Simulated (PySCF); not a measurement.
# A diatomic session: CaS, part 1 of 2

One job finds the state of CaS, follows it along the bond with each method and fits the curves.

Computed with PySCF 2.14.0. Level: Ca def2-SVPD, S def2-SVPD, no relativity.

**Experimental background.**

From Huber and Herzberg, Constants of Diatomic Molecules, 1979, for the gas: bond length Re 2.3178 Å; harmonic wavenumber ωe 462.23 cm⁻¹.

How close the calculation comes is told below.

### Step 1. Set-up

A driver script around PySCF takes these settings:

```yaml
atoms: Ca, S
charge: 0
basis: Ca def2-SVPD, S def2-SVPD
Hamiltonian: no relativity
basis_functions: 54
electrons_treated: 36
masses_in_u: 39.9626, 31.9721
levels: PBE0, PBE, r²SCAN, LDA, M06-2X, B97-3, LC-ωPBE, HF, MP2, SCS-MP2, CCSD, CCSD(T)
grid: 80 radial by 434 angular points
occupations: held fixed by the projection of orbital angular momentum
dissociation_limit: Ca + S, each in its ground configuration
starting_distance_in_angstrom: 2.575
values_of_2S_to_try: 0, 2
```

Run with:

```sh
OMP_NUM_THREADS=1 python dia.py task.json out
```

After the search, every level is run at each distance in turn; below they are sorted by level.

### Step 2. State search with unrestricted PBE0

Unrestricted PBE0 solutions at 2.575 Å, counted from the lowest. The search isn't exhaustive.

| 2Ms+1 | unpaired | term | E (eV) | ⟨S²⟩ | ⟨Lz²⟩ | μ (D) |
| --- | --- | --- | --- | --- | --- | --- |
| 1 | none | ¹Σ⁺ | 0.00 | 0.00 | 0.00 | -11.64 |
| 3 | σ ↑, π ↑ | ³Π | 0.48 | 2.00 | 1.01 | -3.98 |
| 1 | σ ↓, π ↑ | not assigned | 0.49 | 1.00 | 1.01 | -3.97 |
| 3 | σ ↑↑ | ³Σ⁺ | 1.14 | 2.00 | 0.00 | -4.01 |
| 3 | π ↑↑ | not assigned | 2.11 | 2.00 | 2.01 | -3.96 |
| 1 | π ↑↓ | not assigned | 2.15 | 1.01 | 2.01 | -3.93 |

6 of 10 solutions are listed, lowest first.

A term symbol stands only where ⟨S²⟩ and ⟨Lz²⟩ are near those of a pure state. A positive dipole means Ca(−)S(+).

The most promising solutions are followed along the bond (rough minima from three points):

| 2Ms+1 | unpaired | R at minimum (Å) | energy at minimum (eV) |
| --- | --- | --- | --- |
| 1 | none | 2.31 | 0.00 |
| 3 | σ ↑, π ↑ | 2.59 | 0.87 |
| 1 | σ ↓, π ↑ | 2.59 | 0.88 |
| 3 | σ ↑↑ | 2.47 | 1.48 |

The search made 10 SCF attempts at the starting distance; with the short scans it took 11 s of wall time (1 thread of Intel Xeon 6975P-C (Granite Rapids), shared host).

### Step 3. The PBE0 curve of the state that the search chose

State followed: ¹Σ⁺ (singlet), closed shell. The scan is laid around 2.313 Å.

The SCF at the reference distance, 2.313 Å, printed:

```text
******** <class 'pyscf.dft.uks_symm.SymAdaptedUKS'> ********
method = SymAdaptedUKS
initial guess = minao
damping factor = 0
level_shift factor = 0
DIIS = <class 'pyscf.scf.diis.CDIIS'>
diis_start_cycle = 1
diis_space = 10
diis_damp = 0
SCF conv_tol = 1e-09
SCF conv_tol_grad = None
SCF max_cycles = 60
direct_scf = False
max_memory 909 MB (current use 311 MB)
number electrons alpha = 18  beta = 18
XC library pyscf.dft.libxc version 7.0.0
    S. Lehtola, C. Steigemann, M. J.T. Oliveira, and M. A.L. Marques.,  SoftwareX 7, 1–5 (2018)
XC functionals = PBE0
    C. Adamo and V. Barone.,  J. Chem. Phys. 110, 6158 (1999)
    M. Ernzerhof and G. E. Scuseria.,  J. Chem. Phys. 110, 5029 (1999)
small_rho_cutoff = 0
Overwritten attributes  get_hcore get_occ get_jk get_j get_k  of <class 'pyscf.dft.uks_symm.SymAdaptedUKS'>
<class 'pyscf.dft.uks_symm.SymAdaptedUKS'> does not have attributes  refdm
Set gradient conv threshold to 3.16228e-05
init E= -1075.27802720302
cycle= 1 E= -1075.26866177666  delta_E= 0.00937  |g|= 0.00926  |ddm|= 0.0596
cycle= 2 E= -1075.26850114708  delta_E= 0.000161  |g|= 0.017  |ddm|= 0.062
cycle= 3 E= -1075.26874133605  delta_E= -0.00024  |g|= 0.00288  |ddm|= 0.0337
cycle= 4 E= -1075.26874717428  delta_E= -5.84e-06  |g|= 0.000495  |ddm|= 0.00544
cycle= 5 E= -1075.26874745802  delta_E= -2.84e-07  |g|= 0.000124  |ddm|= 0.00113
cycle= 6 E= -1075.26874747766  delta_E= -1.96e-08  |g|= 3.88e-05  |ddm|= 0.000507
cycle= 7 E= -1075.268747479  delta_E= -1.33e-09  |g|= 6.84e-06  |ddm|= 8.93e-05
cycle= 8 E= -1075.26874747908  delta_E= -8.28e-11  |g|= 1.6e-06  |ddm|= 3.2e-05
Extra cycle  E= -1075.26874747907  delta_E= 7.5e-12  |g|= 3.57e-06  |ddm|= 8.73e-06
converged SCF energy = -1075.26874747907  <S^2> = 0  2S+1 = 1
```

The curve and what changes along it:

| R (Å) | E (eV) | μ (D) | Mulliken charge of Ca (e) | Mayer bond order | ⟨S²⟩ | HOMO (eV) | LUMO (eV) |
| --- | --- | --- | --- | --- | --- | --- | --- |
| 1.9892 | 1.1952 | -8.79 | 0.96 | 1.74 | 0.00 | -5.15 | -1.91 |
| 2.0817 | 0.5372 | -9.45 | 0.98 | 1.71 | 0.00 | -5.28 | -2.08 |
| 2.1742 | 0.1689 | -10.02 | 0.98 | 1.70 | 0.00 | -5.23 | -2.24 |
| 2.2436 | 0.0368 | -10.39 | 0.97 | 1.71 | 0.00 | -5.11 | -2.35 |
| 2.3130 | 0.0000 | -10.72 | 0.96 | 1.73 | 0.00 | -5.00 | -2.47 |
| 2.3824 | 0.0374 | -11.02 | 0.94 | 1.74 | 0.00 | -4.91 | -2.58 |
| 2.4749 | 0.1732 | -11.35 | 0.90 | 1.77 | 0.00 | -4.82 | -2.72 |
| 2.5906 | 0.4370 | -11.68 | 0.86 | 1.79 | 0.00 | -4.73 | -2.88 |
| 2.7293 | 0.8302 | -11.95 | 0.81 | 1.79 | 0.00 | -4.67 | -3.07 |
| 2.9144 | 1.3992 | -12.11 | 0.74 | 1.74 | 0.00 | -4.64 | -3.28 |

The fit gives Re = 2.310 Å, ωe = 488 cm⁻¹, ωexe = 1.46 cm⁻¹, αe = 0.000713 cm⁻¹, Be = 0.1779 cm⁻¹, De = 3.67 eV, μ = -10.71 D.

Orbitals nearest the gap at 2.313 Å:

| spin | orbital | ε (eV) | filled | made of |
| --- | --- | --- | --- | --- |
| both | π | -29.37 | yes | Ca p 100 % |
| both | π | -29.37 | yes | Ca p 100 % |
| both | σ | -29.27 | yes | Ca p 98 % |
| both | σ | -15.34 | yes | S s 95 % |
| both | σ | -5.45 | yes | S p 76 %, Ca s 14 %, Ca d 8 % |
| both | π | -5.00 | yes | S p 86 %, Ca d 11 % |
| both | π | -5.00 | yes | S p 86 %, Ca d 11 % |
| both | σ | -2.47 | no | Ca s 69 %, Ca p 23 % |
| both | π | -0.77 | no | Ca p 80 %, Ca d 24 % |
| both | π | -0.77 | no | Ca p 80 %, Ca d 24 % |

Polarisability there: 130.3 bohr³ along the bond, 62.6 across it.

### Step 4. Orbitals, density and potential

Orbitals, density, ELF and potential are computed afterwards from the orbital file.

Frontier orbitals at PBE0, with the share of their density that lies nearest to each atom:

| orbital | energy (eV) | lies on |
| --- | --- | --- |
| HOMO-1 | -5.00 | S2 88 %; Ca1 12 % |
| HOMO | -5.00 | S2 88 %; Ca1 12 % |
| LUMO | -2.47 | Ca1 88 %; S2 12 % |

ELF in a plane through or near 2 of the atoms.

Values, 10 rows by 14 columns:
```
0.00 0.00 0.00 0.00 0.00 0.03 0.13 0.19 0.18 0.11 0.04 0.01 0.00 0.00
0.00 0.05 0.06 0.01 0.00 0.02 0.34 0.53 0.53 0.45 0.31 0.12 0.03 0.00
0.04 0.26 0.08 0.01 0.01 0.01 0.27 0.67 0.68 0.66 0.55 0.36 0.16 0.01
0.22 0.37 0.15 0.13 0.53 0.51 0.11 0.64 0.85 0.86 0.82 0.63 0.44 0.09
0.39 0.41 0.25 0.49 0.79 0.55 0.43 0.50 0.36 0.27 0.82 0.80 0.59 0.21
0.41 0.42 0.27 0.60 0.36 0.52 0.55 0.47 0.11 0.53 0.69 0.83 0.61 0.23
0.32 0.39 0.21 0.29 0.82 0.85 0.22 0.57 0.81 0.48 0.88 0.73 0.53 0.15
0.12 0.35 0.10 0.04 0.11 0.07 0.15 0.68 0.77 0.79 0.70 0.51 0.30 0.04
0.02 0.18 0.08 0.01 0.00 0.01 0.32 0.64 0.64 0.59 0.48 0.28 0.11 0.01
0.00 0.01 0.02 0.01 0.01 0.04 0.25 0.36 0.36 0.27 0.14 0.04 0.01 0.00
```
The map spans 7.5 Å across and 5.2 Å up, centred on the molecule. Atoms in the plane (x, y in Å): Ca1 (-1.2, 0.0), S2 (1.2, 0.0).

On the surface of density 0.002 e/bohr³ the electrostatic potential runs, from the 1st to the 99th percentile, from -2.52 V near S2 to 6.45 V near Ca1.

### Step 5. Higher solutions at PBE0

State 2: ³Π (triplet), unpaired electrons σ ↑, π ↑, an excited solution.

The SCF at the reference distance, 2.313 Å, printed:

```text
[... 13 set-up lines left out, the same as in an earlier log ...]
max_memory 909 MB (current use 364 MB)
number electrons alpha = 19  beta = 17
[... 7 set-up lines left out, the same as in an earlier log ...]
init E= -1075.22751449046
cycle= 1 E= -1075.22329185761  delta_E= 0.00422  |g|= 0.00816  |ddm|= 0.0767
cycle= 2 E= -1075.22333713943  delta_E= -4.53e-05  |g|= 0.00506  |ddm|= 0.0508
cycle= 3 E= -1075.22336079345  delta_E= -2.37e-05  |g|= 0.00123  |ddm|= 0.0115
cycle= 4 E= -1075.2233620499  delta_E= -1.26e-06  |g|= 0.000256  |ddm|= 0.00302
cycle= 5 E= -1075.22336224057  delta_E= -1.91e-07  |g|= 0.000127  |ddm|= 0.00178
cycle= 6 E= -1075.22336229141  delta_E= -5.08e-08  |g|= 4.54e-05  |ddm|= 0.000969
cycle= 7 E= -1075.22336229905  delta_E= -7.64e-09  |g|= 1.02e-05  |ddm|= 0.000351
cycle= 8 E= -1075.22336230002  delta_E= -9.64e-10  |g|= 2.57e-06  |ddm|= 0.000147
Extra cycle  E= -1075.22336230004  delta_E= -1.98e-11  |g|= 1.51e-06  |ddm|= 1.64e-05
converged SCF energy = -1075.22336230004  <S^2> = 2.0032817  2S+1 = 3.002187
```

Re = 2.578 Å, ωe = 336 cm⁻¹, ωexe = 1.31 cm⁻¹, αe = 0.000770 cm⁻¹, Be = 0.1428 cm⁻¹, μ = -3.99 D. Its minimum lies 0.87 eV above that of the lowest state.

State 3: Ms = 0 determinant of mixed spin (⟨S²⟩ = 1.00), unpaired electrons σ ↓, π ↑, an excited solution.

The SCF at the reference distance, 2.313 Å, printed:

```text
[... 22 set-up lines left out, the same as in an earlier log ...]
init E= -1075.22681099054
cycle= 1 E= -1075.22269304287  delta_E= 0.00412  |g|= 0.00815  |ddm|= 0.0753
cycle= 2 E= -1075.22273815398  delta_E= -4.51e-05  |g|= 0.00503  |ddm|= 0.0508
cycle= 3 E= -1075.22276154359  delta_E= -2.34e-05  |g|= 0.00122  |ddm|= 0.0114
cycle= 4 E= -1075.22276276481  delta_E= -1.22e-06  |g|= 0.000244  |ddm|= 0.00299
cycle= 5 E= -1075.22276293688  delta_E= -1.72e-07  |g|= 0.000121  |ddm|= 0.00174
cycle= 6 E= -1075.22276298213  delta_E= -4.53e-08  |g|= 4.31e-05  |ddm|= 0.000928
cycle= 7 E= -1075.22276298914  delta_E= -7e-09  |g|= 1e-05  |ddm|= 0.000335
cycle= 8 E= -1075.22276299008  delta_E= -9.47e-10  |g|= 2.37e-06  |ddm|= 0.000145
Extra cycle  E= -1075.2227629901  delta_E= -1.75e-11  |g|= 1.42e-06  |ddm|= 1.52e-05
converged SCF energy = -1075.2227629901  <S^2> = 1.0043899  2S+1 = 2.239991
```

Re = 2.577 Å, ωe = 338 cm⁻¹; the determinant mixes terms (⟨S²⟩ = 1.00, ⟨Lz²⟩ = 1.01), so these belong to no real state. Its minimum lies 0.89 eV above that of the lowest state.

State 4: ³Σ⁺ (triplet), unpaired electrons σ ↑↑, an excited solution.

Log of the SCF at 2.313 Å:

```text
[... 22 set-up lines left out, the same as in an earlier log ...]
init E= -1075.2186623802
cycle= 1 E= -1075.20997122738  delta_E= 0.00869  |g|= 0.0104  |ddm|= 0.0682
cycle= 2 E= -1075.2099431703  delta_E= 2.81e-05  |g|= 0.0125  |ddm|= 0.0494
cycle= 3 E= -1075.21008134352  delta_E= -0.000138  |g|= 0.000947  |ddm|= 0.0208
cycle= 4 E= -1075.21008215312  delta_E= -8.1e-07  |g|= 0.000183  |ddm|= 0.00255
cycle= 5 E= -1075.21008235466  delta_E= -2.02e-07  |g|= 9.72e-05  |ddm|= 0.0019
cycle= 6 E= -1075.21008239139  delta_E= -3.67e-08  |g|= 2.35e-05  |ddm|= 0.000811
cycle= 7 E= -1075.2100823963  delta_E= -4.91e-09  |g|= 8.77e-06  |ddm|= 0.000354
cycle= 8 E= -1075.21008239643  delta_E= -1.33e-10  |g|= 2.05e-06  |ddm|= 4.06e-05
Extra cycle  E= -1075.21008239644  delta_E= -1.16e-11  |g|= 1.4e-06  |ddm|= 1.21e-05
converged SCF energy = -1075.21008239644  <S^2> = 2.0036948  2S+1 = 3.0024622
```

Re = 2.464 Å, ωe = 339 cm⁻¹, ωexe = 1.46 cm⁻¹, αe = 0.000918 cm⁻¹, Be = 0.1563 cm⁻¹, μ = -3.42 D. Its minimum lies 1.49 eV above that of the lowest state.

Energy (eV) from the lowest point of the lowest state:

| R (Å) | lowest | state 2 | state 3 | state 4 |
| --- | --- | --- | --- | --- |
| 1.989 | 1.195 | 3.630 | 3.658 | 3.091 |
| 2.082 | 0.537 | 2.599 | 2.621 | 2.404 |
| 2.174 | 0.169 | 1.882 | 1.901 | 1.954 |
| 2.244 | 0.037 | 1.504 | 1.522 | 1.736 |
| 2.313 | 0.000 | 1.235 | 1.251 | 1.596 |
| 2.382 | 0.037 | 1.053 | 1.069 | 1.520 |
| 2.475 | 0.173 | 0.918 | 0.933 | 1.493 |
| 2.591 | 0.437 | 0.873 | 0.889 | 1.544 |
| 2.729 | 0.830 | 0.943 | 0.961 | 1.684 |
| 2.914 | 1.399 | 1.157 | 1.177 | 1.940 |

### Step 6. PBE

Output of the SCF at 2.313 Å:

```text
[... 17 set-up lines left out, the same as in an earlier log ...]
XC functionals = PBE
    J. P. Perdew, K. Burke, and M. Ernzerhof.,  Phys. Rev. Lett. 77, 3865 (1996)
    J. P. Perdew, K. Burke, and M. Ernzerhof.,  Phys. Rev. Lett. 78, 1396 (1997)
    J. P. Perdew, K. Burke, and M. Ernzerhof.,  Phys. Rev. Lett. 77, 3865 (1996)
    J. P. Perdew, K. Burke, and M. Ernzerhof.,  Phys. Rev. Lett. 78, 1396 (1997)
[... 2 set-up lines left out, the same as in an earlier log ...]
init E= -1075.19652363685
cycle= 1 E= -1075.18460558614  delta_E= 0.0119  |g|= 0.124  |ddm|= 0.331
cycle= 2 E= -1075.08254738252  delta_E= 0.102  |g|= 0.354  |ddm|= 0.885
cycle= 3 E= -1075.19771271793  delta_E= -0.115  |g|= 0.0266  |ddm|= 0.604
cycle= 4 E= -1075.19842027377  delta_E= -0.000708  |g|= 0.0128  |ddm|= 0.103
cycle= 5 E= -1075.1985168979  delta_E= -9.66e-05  |g|= 0.00623  |ddm|= 0.0175
cycle= 6 E= -1075.19855264528  delta_E= -3.57e-05  |g|= 0.00163  |ddm|= 0.00839
cycle= 7 E= -1075.19855507187  delta_E= -2.43e-06  |g|= 0.00027  |ddm|= 0.00296
cycle= 8 E= -1075.19855514117  delta_E= -6.93e-08  |g|= 1.83e-05  |ddm|= 0.000488
cycle= 9 E= -1075.19855514147  delta_E= -2.99e-10  |g|= 2.41e-06  |ddm|= 4.24e-05
Extra cycle  E= -1075.19855514138  delta_E= 8.91e-11  |g|= 1.05e-05  |ddm|= 2.6e-05
converged SCF energy = -1075.19855514138  <S^2> = 0  2S+1 = 1
```

Re = 2.319 Å, ωe = 471 cm⁻¹, ωexe = 1.49 cm⁻¹, αe = 0.000746 cm⁻¹, Be = 0.1765 cm⁻¹, De = 4.05 eV, μ = -9.65 D.

### Step 7. r²SCAN

The SCF at the reference distance, 2.313 Å, printed:

```text
[... 17 set-up lines left out, the same as in an earlier log ...]
XC functionals = R2SCAN
    J. W. Furness, A. D. Kaplan, J. Ning, J. P. Perdew, and J. Sun.,  J. Phys. Chem. Lett. 11, 8208-8215 (2020)
    J. W. Furness, A. D. Kaplan, J. Ning, J. P. Perdew, and J. Sun.,  J. Phys. Chem. Lett. 11, 9248-9248 (2020)
    J. W. Furness, A. D. Kaplan, J. Ning, J. P. Perdew, and J. Sun.,  J. Phys. Chem. Lett. 11, 8208-8215 (2020)
    J. W. Furness, A. D. Kaplan, J. Ning, J. P. Perdew, and J. Sun.,  J. Phys. Chem. Lett. 11, 9248-9248 (2020)
[... 2 set-up lines left out, the same as in an earlier log ...]
init E= -1075.52806612823
cycle= 1 E= -1075.52815983696  delta_E= -9.37e-05  |g|= 0.0215  |ddm|= 0.092
cycle= 2 E= -1075.52439435563  delta_E= 0.00377  |g|= 0.0683  |ddm|= 0.156
cycle= 3 E= -1075.52858765719  delta_E= -0.00419  |g|= 0.00305  |ddm|= 0.12
cycle= 4 E= -1075.52859602385  delta_E= -8.37e-06  |g|= 0.000879  |ddm|= 0.00638
cycle= 5 E= -1075.52859661675  delta_E= -5.93e-07  |g|= 0.000262  |ddm|= 0.00134
cycle= 6 E= -1075.52859667639  delta_E= -5.96e-08  |g|= 3.8e-05  |ddm|= 0.000554
cycle= 7 E= -1075.52859667782  delta_E= -1.44e-09  |g|= 7.06e-06  |ddm|= 0.000104
cycle= 8 E= -1075.52859667786  delta_E= -3.46e-11  |g|= 3.43e-06  |ddm|= 2.72e-05
Extra cycle  E= -1075.52859667774  delta_E= 1.14e-10  |g|= 1.2e-05  |ddm|= 2.72e-05
converged SCF energy = -1075.52859667774  <S^2> = 3.5527137e-15  2S+1 = 1
```

Re = 2.315 Å, ωe = 485 cm⁻¹, ωexe = 1.42 cm⁻¹, αe = 0.000701 cm⁻¹, Be = 0.1771 cm⁻¹, De = 4.13 eV, μ = -10.49 D. 9.7 s of CPU time for 12 points, integrals apart.

### Step 8. LDA (local density)

Output of the SCF at 2.313 Å:

```text
[... 17 set-up lines left out, the same as in an earlier log ...]
XC functionals = LDA,VWN
    P. A. M. Dirac.,  Math. Proc. Cambridge Philos. Soc. 26, 376 (1930)
    F. Bloch.,  Z. Phys. 57, 545 (1929)
    S. H. Vosko, L. Wilk, and M. Nusair.,  Can. J. Phys. 58, 1200 (1980)
[... 2 set-up lines left out, the same as in an earlier log ...]
init E= -1072.38764421683
cycle= 1 E= -1072.37090445566  delta_E= 0.0167  |g|= 0.154  |ddm|= 0.463
cycle= 2 E= -1072.23282002746  delta_E= 0.138  |g|= 0.418  |ddm|= 1.04
cycle= 3 E= -1072.38986764484  delta_E= -0.157  |g|= 0.0364  |ddm|= 0.699
cycle= 4 E= -1072.39116747306  delta_E= -0.0013  |g|= 0.0205  |ddm|= 0.152
cycle= 5 E= -1072.39142644524  delta_E= -0.000259  |g|= 0.00971  |ddm|= 0.0268
cycle= 6 E= -1072.39150798578  delta_E= -8.15e-05  |g|= 0.00299  |ddm|= 0.012
cycle= 7 E= -1072.39151574409  delta_E= -7.76e-06  |g|= 0.000597  |ddm|= 0.00524
cycle= 8 E= -1072.39151607581  delta_E= -3.32e-07  |g|= 4.87e-05  |ddm|= 0.00102
cycle= 9 E= -1072.39151607795  delta_E= -2.14e-09  |g|= 8.69e-07  |ddm|= 9.83e-05
cycle= 10 E= -1072.39151607795  delta_E= -3.18e-12  |g|= 2.5e-07  |ddm|= 3.38e-06
Extra cycle  E= -1072.39151607795  delta_E= 2.5e-12  |g|= 1.02e-06  |ddm|= 2.5e-06
converged SCF energy = -1072.39151607795  <S^2> = 0  2S+1 = 1
```

Re = 2.290 Å, ωe = 487 cm⁻¹, ωexe = 1.47 cm⁻¹, αe = 0.000739 cm⁻¹, Be = 0.1809 cm⁻¹, De = 4.64 eV, μ = -9.42 D.

### Step 9. M06-2X (hybrid meta-GGA)

Output of the SCF at 2.313 Å:

```text
[... 13 set-up lines left out, the same as in an earlier log ...]
max_memory 909 MB (current use 365 MB)
[... 3 set-up lines left out, the same as in an earlier log ...]
XC functionals = M062X
    Y. Zhao and D. G. Truhlar.,  Theor. Chem. Acc. 120, 215 (2008)
    Y. Zhao and D. G. Truhlar.,  Theor. Chem. Acc. 120, 215 (2008)
[... 2 set-up lines left out, the same as in an earlier log ...]
init E= -1075.55902253797
cycle= 1 E= -1075.56045151118  delta_E= -0.00143  |g|= 0.0173  |ddm|= 0.0863
cycle= 2 E= -1075.56022786825  delta_E= 0.000224  |g|= 0.0247  |ddm|= 0.0827
cycle= 3 E= -1075.56071583856  delta_E= -0.000488  |g|= 0.00228  |ddm|= 0.044
cycle= 4 E= -1075.56072246272  delta_E= -6.62e-06  |g|= 0.000889  |ddm|= 0.00619
cycle= 5 E= -1075.56072372961  delta_E= -1.27e-06  |g|= 0.000194  |ddm|= 0.00232
cycle= 6 E= -1075.56072390284  delta_E= -1.73e-07  |g|= 4.83e-05  |ddm|= 0.0012
cycle= 7 E= -1075.56072391211  delta_E= -9.27e-09  |g|= 1.48e-05  |ddm|= 0.000339
cycle= 8 E= -1075.5607239126  delta_E= -4.92e-10  |g|= 3.94e-06  |ddm|= 7.4e-05
Extra cycle  E= -1075.56072391262  delta_E= -2.14e-11  |g|= 3.92e-06  |ddm|= 1.32e-05
converged SCF energy = -1075.56072391262  <S^2> = 0  2S+1 = 1
```

Re = 2.326 Å, ωe = 477 cm⁻¹, ωexe = 1.56 cm⁻¹, αe = 0.000723 cm⁻¹, Be = 0.1754 cm⁻¹, De = 3.22 eV, μ = -11.27 D. 11 s of CPU time for 12 points, integrals apart.

### Step 10. B97-3

Output of the SCF at 2.313 Å:

```text
[... 17 set-up lines left out, the same as in an earlier log ...]
XC functionals = HYB_GGA_XC_B97_3
    T. W. Keal and D. J. Tozer.,  J. Chem. Phys. 123, 121103 (2005)
[... 2 set-up lines left out, the same as in an earlier log ...]
init E= -1075.46014569209
cycle= 1 E= -1075.46024344698  delta_E= -9.78e-05  |g|= 0.00427  |ddm|= 0.0525
cycle= 2 E= -1075.46022370687  delta_E= 1.97e-05  |g|= 0.00648  |ddm|= 0.0183
cycle= 3 E= -1075.46025370486  delta_E= -3e-05  |g|= 0.00196  |ddm|= 0.0136
cycle= 4 E= -1075.46025714515  delta_E= -3.44e-06  |g|= 0.000331  |ddm|= 0.00463
cycle= 5 E= -1075.46025728481  delta_E= -1.4e-07  |g|= 0.000162  |ddm|= 0.00118
cycle= 6 E= -1075.46025733087  delta_E= -4.61e-08  |g|= 4.64e-05  |ddm|= 0.000665
cycle= 7 E= -1075.46025733542  delta_E= -4.55e-09  |g|= 5.79e-06  |ddm|= 0.000287
cycle= 8 E= -1075.46025733562  delta_E= -1.98e-10  |g|= 1.24e-06  |ddm|= 7.16e-05
Extra cycle  E= -1075.46025733562  delta_E= -3.41e-12  |g|= 1.13e-06  |ddm|= 6.14e-06
converged SCF energy = -1075.46025733562  <S^2> = 0  2S+1 = 1
```

Re = 2.322 Å, ωe = 477 cm⁻¹, ωexe = 1.52 cm⁻¹, αe = 0.000735 cm⁻¹, Be = 0.1760 cm⁻¹, De = 3.54 eV, μ = -10.51 D.

### Step 11. LC-ωPBE

The SCF at the reference distance, 2.313 Å, printed:

```text
[... 17 set-up lines left out, the same as in an earlier log ...]
XC functionals = LC_WPBE
    O. A. Vydrov and G. E. Scuseria.,  J. Chem. Phys. 125, 234109 (2006)
[... 2 set-up lines left out, the same as in an earlier log ...]
init E= -1075.29321094243
cycle= 1 E= -1075.29651408694  delta_E= -0.0033  |g|= 0.0331  |ddm|= 0.152
cycle= 2 E= -1075.29694165745  delta_E= -0.000428  |g|= 0.0278  |ddm|= 0.109
cycle= 3 E= -1075.29754648657  delta_E= -0.000605  |g|= 0.00473  |ddm|= 0.0516
cycle= 4 E= -1075.29761293196  delta_E= -6.64e-05  |g|= 0.00135  |ddm|= 0.0202
cycle= 5 E= -1075.29762355923  delta_E= -1.06e-05  |g|= 0.000501  |ddm|= 0.00943
cycle= 6 E= -1075.29762508365  delta_E= -1.52e-06  |g|= 0.000128  |ddm|= 0.00504
cycle= 7 E= -1075.29762516409  delta_E= -8.04e-08  |g|= 4.73e-05  |ddm|= 0.00112
cycle= 8 E= -1075.29762517249  delta_E= -8.4e-09  |g|= 1.55e-05  |ddm|= 0.000258
cycle= 9 E= -1075.29762517339  delta_E= -8.99e-10  |g|= 4.79e-06  |ddm|= 7.93e-05
Extra cycle  E= -1075.29762517347  delta_E= -7.94e-11  |g|= 2.61e-06  |ddm|= 1.46e-05
converged SCF energy = -1075.29762517347  <S^2> = 0  2S+1 = 1
```

Re = 2.292 Å, ωe = 513 cm⁻¹, ωexe = 1.32 cm⁻¹, αe = 0.000647 cm⁻¹, Be = 0.1806 cm⁻¹, De = 3.54 eV, μ = -12.15 D.

### Step 12. RHF (mean field)

Output of the SCF at 2.313 Å:

```text
******** <class 'pyscf.scf.hf_symm.SymAdaptedRHF'> ********
method = SymAdaptedRHF
[... 11 set-up lines left out, the same as in an earlier log ...]
max_memory 909 MB (current use 366 MB)
Overwritten attributes  get_hcore get_occ get_jk get_j get_k  of <class 'pyscf.scf.hf_symm.SymAdaptedRHF'>
<class 'pyscf.scf.hf_symm.SymAdaptedRHF'> does not have attributes  refdm
[... 1 set-up line left out, the same as in an earlier log ...]
init E= -1074.06993259074
cycle= 1 E= -1074.08199013498  delta_E= -0.0121  |g|= 0.0525  |ddm|= 0.389
cycle= 2 E= -1074.08300516475  delta_E= -0.00102  |g|= 0.0258  |ddm|= 0.126
cycle= 3 E= -1074.08333208171  delta_E= -0.000327  |g|= 0.00896  |ddm|= 0.0521
cycle= 4 E= -1074.08340340537  delta_E= -7.13e-05  |g|= 0.00201  |ddm|= 0.0244
cycle= 5 E= -1074.08341218898  delta_E= -8.78e-06  |g|= 0.000904  |ddm|= 0.00848
cycle= 6 E= -1074.08341414948  delta_E= -1.96e-06  |g|= 0.000316  |ddm|= 0.00517
cycle= 7 E= -1074.08341443467  delta_E= -2.85e-07  |g|= 0.000133  |ddm|= 0.00261
cycle= 8 E= -1074.08341448028  delta_E= -4.56e-08  |g|= 3.67e-05  |ddm|= 0.00113
cycle= 9 E= -1074.08341448426  delta_E= -3.98e-09  |g|= 8.86e-06  |ddm|= 0.000313
cycle= 10 E= -1074.08341448445  delta_E= -1.95e-10  |g|= 2.36e-06  |ddm|= 6.14e-05
Extra cycle  E= -1074.08341448446  delta_E= -7.96e-12  |g|= 1.27e-06  |ddm|= 6.23e-06
converged SCF energy = -1074.08341448446
```

Re = 2.363 Å, ωe = 480 cm⁻¹, ωexe = 1.55 cm⁻¹, αe = 0.000677 cm⁻¹, Be = 0.1699 cm⁻¹, De = 1.41 eV, μ = -13.32 D.

(Continued in part 2 of 2.)
